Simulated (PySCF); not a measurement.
**CH4Be (BeMeH): levels of theory compared**

Aim: a comparison of 4 runs (B2PLYP/STO-3G, PBE0/STO-3G, r2SCAN/STO-3G, wB97X-V/STO-3G) of CH4Be (BeMeH). Input form: a Python script.

The calculation is run with PySCF 2.14.0.

## (1) The system as given

The species is CH4Be (6 atoms), meant as a singlet with charge 0. As SMILES, `[H][Be][CH3]`. Geometry: a GFN2-xTB relaxation, a rough one for these elements and not checked as a minimum.

Bond lengths: Be1–C2 1.726 Å, C2–H3 1.092 Å, C2–H4 1.092 Å, C2–H5 1.092 Å, Be1–H6 1.281 Å. Angles: Be1–C2–H3 114.5°, Be1–C2–H4 114.2°, Be1–C2–H5 114.2°, C2–Be1–H6 179.6°, H3–C2–H4 104.2°, H3–C2–H5 104.3°, H4–C2–H5 104.2°.

## (2) A single-point energy at B2PLYP/STO-3G (run 1)

Input file input.py:

```python
from pyscf import gto, dft, mp

mol = gto.M(
    atom='''
Be      -0.008130       0.005930      -1.161750
C        0.001650       0.000210       0.563950
H       -0.430450       0.891450       1.022720
H        0.998090      -0.072360       1.005040
H       -0.550560      -0.828180       1.012550
H       -0.010600       0.002940      -2.442520
''',
    basis='sto-3g',
    verbose=3,
    max_memory=1860,
)

mf = dft.RKS(mol, xc='0.53*HF + 0.47*B88, 0.73*LYP')
mf.grids.level = 5
mf.conv_tol = 1e-10
mf.kernel()
if not mf.converged:
    mf = mf.newton().run(mf.mo_coeff, mf.mo_occ)

pt = mp.MP2(mf, frozen=1).run()
etot = mf.e_tot + 0.27 * pt.e_corr
print('PT2 part  %.8f' % (0.27 * pt.e_corr))
print('E(%s) = %.9f' % ('B2PLYP', etot))
```

Started as:

```bash
$ OMP_NUM_THREADS=1 python input.py
```

The program printed:

```text
converged SCF energy = -54.4267660326311
E(RMP2) = -54.5205808029208  E_corr = -0.0938147702896172
E(SCS-RMP2) = -54.5318109067336  E_corr = -0.105044874102484
PT2 part  -0.02532999
E(B2PLYP) = -54.452096021
```

It took 2.1 s on 1 thread of Arm Neoverse V1, shared host; peak memory 0.17 GiB.

## (3) A single-point energy at PBE0/STO-3G (run 2)

Input file job.py:

```python
# BeMeH
from pyscf import gto, dft

mol = gto.M(
    atom=[
    ('Be', (-0.008130, 0.005930, -1.161750)),
    ('C', (0.001650, 0.000210, 0.563950)),
    ('H', (-0.430450, 0.891450, 1.022720)),
    ('H', (0.998090, -0.072360, 1.005040)),
    ('H', (-0.550560, -0.828180, 1.012550)),
    ('H', (-0.010600, 0.002940, -2.442520)),
],
    basis='sto-3g',
    verbose=4,
    max_memory=1860,
)

mf = dft.RKS(mol, xc='pbe0')
mf.grids.level = 5
mf.conv_tol = 1e-10
mf.kernel()
if not mf.converged:
    mf = mf.newton().run(mf.mo_coeff, mf.mo_occ)

e_final = mf.e_tot
print('E = %.10f Eh' % e_final)
```

Started as:

```bash
$ OMP_NUM_THREADS=1 python job.py
```

The program printed:

```text
PySCF version 2.14.0

[INPUT] num. atoms = 6
[INPUT] num. electrons = 14
[INPUT] charge = 0
[INPUT] spin (= nelec alpha-beta = 2S) = 0
[INPUT] symmetry False subgroup None
[INPUT] Mole.unit = angstrom
[INPUT] Symbol           X                Y                Z      unit          X                Y                Z       unit  Magmom
[INPUT]  1 Be    -0.008130000000   0.005930000000  -1.161750000000 AA   -0.015363473393   0.011206075919  -2.195389325213 Bohr   0.0
[INPUT]  2 C      0.001650000000   0.000210000000   0.563950000000 AA    0.003118048106   0.000396842486   1.065711047948 Bohr   0.0
[INPUT]  3 H     -0.430450000000   0.891450000000   1.022720000000 AA   -0.813432610319   1.684596353744   1.932660702115 Bohr   0.0
[INPUT]  4 H      0.998090000000  -0.072360000000   1.005040000000 AA    1.886116747667  -0.136740582374   1.899250344233 Bohr   0.0
[INPUT]  5 H     -0.550560000000  -0.828180000000   1.012550000000 AA   -1.040407615141  -1.565033381842   1.913442187428 Bohr   0.0
[INPUT]  6 H     -0.010600000000   0.002940000000  -2.442520000000 AA   -0.020031096920   0.005555794806  -4.615693853773 Bohr   0.0

nuclear repulsion = 22.8089450789396
number of shells = 10
number of NR pGTOs = 42
number of NR cGTOs = 14
basis = sto-3g
ecp = {}

******** <class 'pyscf.dft.rks.RKS'> ********
method = RKS
initial guess = minao
damping factor = 0
level_shift factor = 0
DIIS = <class 'pyscf.scf.diis.CDIIS'>
diis_start_cycle = 1
diis_space = 8
diis_damp = 0
SCF conv_tol = 1e-10
SCF conv_tol_grad = None
SCF max_cycles = 50
direct_scf = True
direct_scf_tol = 1e-13
XC library pyscf.dft.libxc version 7.0.0
    S. Lehtola, C. Steigemann, M. J.T. Oliveira, and M. A.L. Marques.,  SoftwareX 7, 1–5 (2018)
XC functionals = pbe0
radial grids:
    Treutler-Ahlrichs [JCP 102, 346 (1995); DOI:10.1063/1.469408] (M4) radial grids

becke partition: Becke, JCP 88, 2547 (1988); DOI:10.1063/1.454033
pruning grids: <function nwchem_prune>
grids dens level: 5
symmetrized grids: False
atomic radii adjust function: <function treutler_atomic_radii_adjust>
small_rho_cutoff = 0
Set gradient conv threshold to 1e-05
Initial guess from minao.
tot grids = 179256
init E= -54.3128052004346
  HOMO = -0.312032866632838  LUMO = 0.0284641966420138  gap/eV = 9.26540
cycle= 1 E= -54.4656573423122  delta_E= -0.153  |g|= 0.237  |ddm|= 2.74
  HOMO = -0.226407905196422  LUMO = 0.0796081099717776  gap/eV = 8.32712
cycle= 2 E= -54.4708586632753  delta_E= -0.0052  |g|= 0.199  |ddm|= 0.577
  HOMO = -0.267134492476036  LUMO = 0.0785086179966312  gap/eV = 9.40543
cycle= 3 E= -54.4832915972185  delta_E= -0.0124  |g|= 0.00793  |ddm|= 0.273
  HOMO = -0.265614748931656  LUMO = 0.0794183587777606  gap/eV = 9.38883
cycle= 4 E= -54.4833159220166  delta_E= -2.43e-05  |g|= 0.00115  |ddm|= 0.0151
  HOMO = -0.265736776475876  LUMO = 0.0792871693842351  gap/eV = 9.38858
cycle= 5 E= -54.4833165264589  delta_E= -6.04e-07  |g|= 5.63e-05  |ddm|= 0.00241
  HOMO = -0.265713401986085  LUMO = 0.0793291459418546  gap/eV = 9.38909
cycle= 6 E= -54.4833165282897  delta_E= -1.83e-09  |g|= 6.18e-06  |ddm|= 0.00013
  HOMO = -0.265712669196283  LUMO = 0.0793266870678891  gap/eV = 9.38900
cycle= 7 E= -54.4833165283076  delta_E= -1.8e-11  |g|= 7.38e-08  |ddm|= 1.18e-05
  HOMO = -0.265712652820877  LUMO = 0.0793267400426455  gap/eV = 9.38900
Extra cycle  E= -54.4833165283077  delta_E= -2.84e-14  |g|= 2.25e-08  |ddm|= 2.05e-07
converged SCF energy = -54.4833165283077
E = -54.4833165283 Eh
```

Wall time 2 s (1 thread of Arm Neoverse V1, shared host); peak memory 0.17 GiB.

Run 3 isn't shown in full; the table further down has it.

## (4) A single-point energy at wB97X-V/STO-3G (run 4)

Input file job.py:

```python
# BeMeH
from pyscf import gto, dft

mol = gto.M(
    atom='''
Be  -0.008130   0.005930  -1.161750
C    0.001650   0.000210   0.563950
H   -0.430450   0.891450   1.022720
H    0.998090  -0.072360   1.005040
H   -0.550560  -0.828180   1.012550
H   -0.010600   0.002940  -2.442520
''',
    basis='sto-3g',
    charge=0,
    verbose=4,
    spin=0,
    max_memory=1860,
)

ks = dft.RKS(mol, xc='wb97x-v')
ks.conv_tol = 1e-10
ks.grids.level = 5
ks.nlcgrids.level = 1
ks.kernel()
if not ks.converged:
    ks = ks.newton().run(ks.mo_coeff, ks.mo_occ)

etot = ks.e_tot
print('E(%s) = %.9f' % ('WB97X-V', etot))
```

Started as:

```bash
$ OMP_NUM_THREADS=1 python job.py
```

The program printed:

```text
PySCF version 2.14.0

[INPUT] num. atoms = 6
[INPUT] num. electrons = 14
[INPUT] charge = 0
[INPUT] spin (= nelec alpha-beta = 2S) = 0
[INPUT] symmetry False subgroup None
[INPUT] Mole.unit = angstrom
[INPUT] Symbol           X                Y                Z      unit          X                Y                Z       unit  Magmom
[INPUT]  1 Be    -0.008130000000   0.005930000000  -1.161750000000 AA   -0.015363473393   0.011206075919  -2.195389325213 Bohr   0.0
[INPUT]  2 C      0.001650000000   0.000210000000   0.563950000000 AA    0.003118048106   0.000396842486   1.065711047948 Bohr   0.0
[INPUT]  3 H     -0.430450000000   0.891450000000   1.022720000000 AA   -0.813432610319   1.684596353744   1.932660702115 Bohr   0.0
[INPUT]  4 H      0.998090000000  -0.072360000000   1.005040000000 AA    1.886116747667  -0.136740582374   1.899250344233 Bohr   0.0
[INPUT]  5 H     -0.550560000000  -0.828180000000   1.012550000000 AA   -1.040407615141  -1.565033381842   1.913442187428 Bohr   0.0
[INPUT]  6 H     -0.010600000000   0.002940000000  -2.442520000000 AA   -0.020031096920   0.005555794806  -4.615693853773 Bohr   0.0

nuclear repulsion = 22.8089450789396
number of shells = 10
number of NR pGTOs = 42
number of NR cGTOs = 14
basis = sto-3g
ecp = {}

******** <class 'pyscf.dft.rks.RKS'> ********
method = RKS
initial guess = minao
damping factor = 0
level_shift factor = 0
DIIS = <class 'pyscf.scf.diis.CDIIS'>
diis_start_cycle = 1
diis_space = 8
diis_damp = 0
SCF conv_tol = 1e-10
SCF conv_tol_grad = None
SCF max_cycles = 50
direct_scf = True
direct_scf_tol = 1e-13
XC library pyscf.dft.libxc version 7.0.0
    S. Lehtola, C. Steigemann, M. J.T. Oliveira, and M. A.L. Marques.,  SoftwareX 7, 1–5 (2018)
XC functionals = wb97x-v
    N. Mardirossian and M. Head-Gordon.,  Phys. Chem. Chem. Phys. 16, 9904-9924 (2014)
radial grids:
    Treutler-Ahlrichs [JCP 102, 346 (1995); DOI:10.1063/1.469408] (M4) radial grids

becke partition: Becke, JCP 88, 2547 (1988); DOI:10.1063/1.454033
pruning grids: <function nwchem_prune>
grids dens level: 5
symmetrized grids: False
atomic radii adjust function: <function treutler_atomic_radii_adjust>
** Following is NLC and NLC Grids **
NLC functional = wb97x-v
radial grids:
    Treutler-Ahlrichs [JCP 102, 346 (1995); DOI:10.1063/1.469408] (M4) radial grids

becke partition: Becke, JCP 88, 2547 (1988); DOI:10.1063/1.454033
pruning grids: <function nwchem_prune>
grids dens level: 1
symmetrized grids: False
atomic radii adjust function: <function treutler_atomic_radii_adjust>
small_rho_cutoff = 0
Set gradient conv threshold to 1e-05
[... 1 set-up line as earlier in the session ...]
tot grids = 179256
tot grids = 20152
init E= -54.4494503900428
  HOMO = -0.289389903336808  LUMO = 0.119992375060407  gap/eV = 11.13986
cycle= 1 E= -54.5365139151521  delta_E= -0.0871  |g|= 0.183  |ddm|= 2.66
  HOMO = -0.335077381306388  LUMO = 0.167026991946304  gap/eV = 13.66296
cycle= 2 E= -54.5490412716429  delta_E= -0.0125  |g|= 0.0719  |ddm|= 0.374
  HOMO = -0.362420510838006  LUMO = 0.167584889662996  gap/eV = 14.42218
cycle= 3 E= -54.5508522229233  delta_E= -0.00181  |g|= 0.0187  |ddm|= 0.119
  HOMO = -0.35814311690676  LUMO = 0.169633116654649  gap/eV = 14.36152
cycle= 4 E= -54.5510028165177  delta_E= -0.000151  |g|= 0.000478  |ddm|= 0.0382
  HOMO = -0.35812893541958  LUMO = 0.169302652301705  gap/eV = 14.35214
cycle= 5 E= -54.5510029486668  delta_E= -1.32e-07  |g|= 6.12e-05  |ddm|= 0.00115
  HOMO = -0.358131541224719  LUMO = 0.169310541561527  gap/eV = 14.35243
cycle= 6 E= -54.5510029525031  delta_E= -3.84e-09  |g|= 8.89e-06  |ddm|= 0.000187
  HOMO = -0.358129991390578  LUMO = 0.169309337981454  gap/eV = 14.35236
cycle= 7 E= -54.5510029525707  delta_E= -6.76e-11  |g|= 6.66e-07  |ddm|= 2.53e-05
  HOMO = -0.358130406278013  LUMO = 0.169309320537944  gap/eV = 14.35237
Extra cycle  E= -54.5510029525709  delta_E= -1.85e-13  |g|= 2.64e-07  |ddm|= 1.36e-06
converged SCF energy = -54.5510029525709
E(WB97X-V) = -54.551002953
```

It took 14 s on 1 thread of Arm Neoverse V1, shared host; peak memory 0.17 GiB.

## (5) The series

| run | level | frozen core orbitals | nlc grid | energy (Eh) | dipole moment (D) | HOMO energy (eV) | LUMO energy (eV) | wall time |
| --- | --- | --- | --- | --- | --- | --- | --- | --- |
| 1 | B2PLYP/STO-3G | 1 | – | -54.452096 | 0.55 | -8.52 | 3.67 | 2.1 s |
| 2 | PBE0/STO-3G | – | – | -54.483317 | 0.69 | -7.23 | 2.16 | 2 s |
| 3 | r2SCAN/STO-3G | – | – | -54.520958 | 0.71 | -6.09 | 1.63 | 2.8 s |
| 4 | wB97X-V/STO-3G | – | 1 | -54.551003 | 0.60 | -9.75 | 4.61 | 14 s |

## (6) Summary of results

| quantity | value |
| --- | --- |
| run 4: total energy | -54.55100 Eh |
| run 4: dipole moment | 0.60 D |
| run 4: HOMO energy | -9.75 eV |
| run 4: LUMO energy | 4.61 eV |
| run 4: HOMO–LUMO gap | 14.35 eV |

**Reading.** The dipole moment (its size) runs from 0.55 D (B2PLYP/STO-3G) to 0.71 D (r2SCAN/STO-3G). A double hybrid's value is that of its SCF part. The HOMO–LUMO gap runs from 7.73 eV (r2SCAN/STO-3G) to 14.35 eV (wB97X-V/STO-3G). Totals of different functionals can't be ranked against each other. In runs 1, 2, 3, 4 the basis is minimal, so the values are rough. All runs together took 21 s, the longest 14 s.
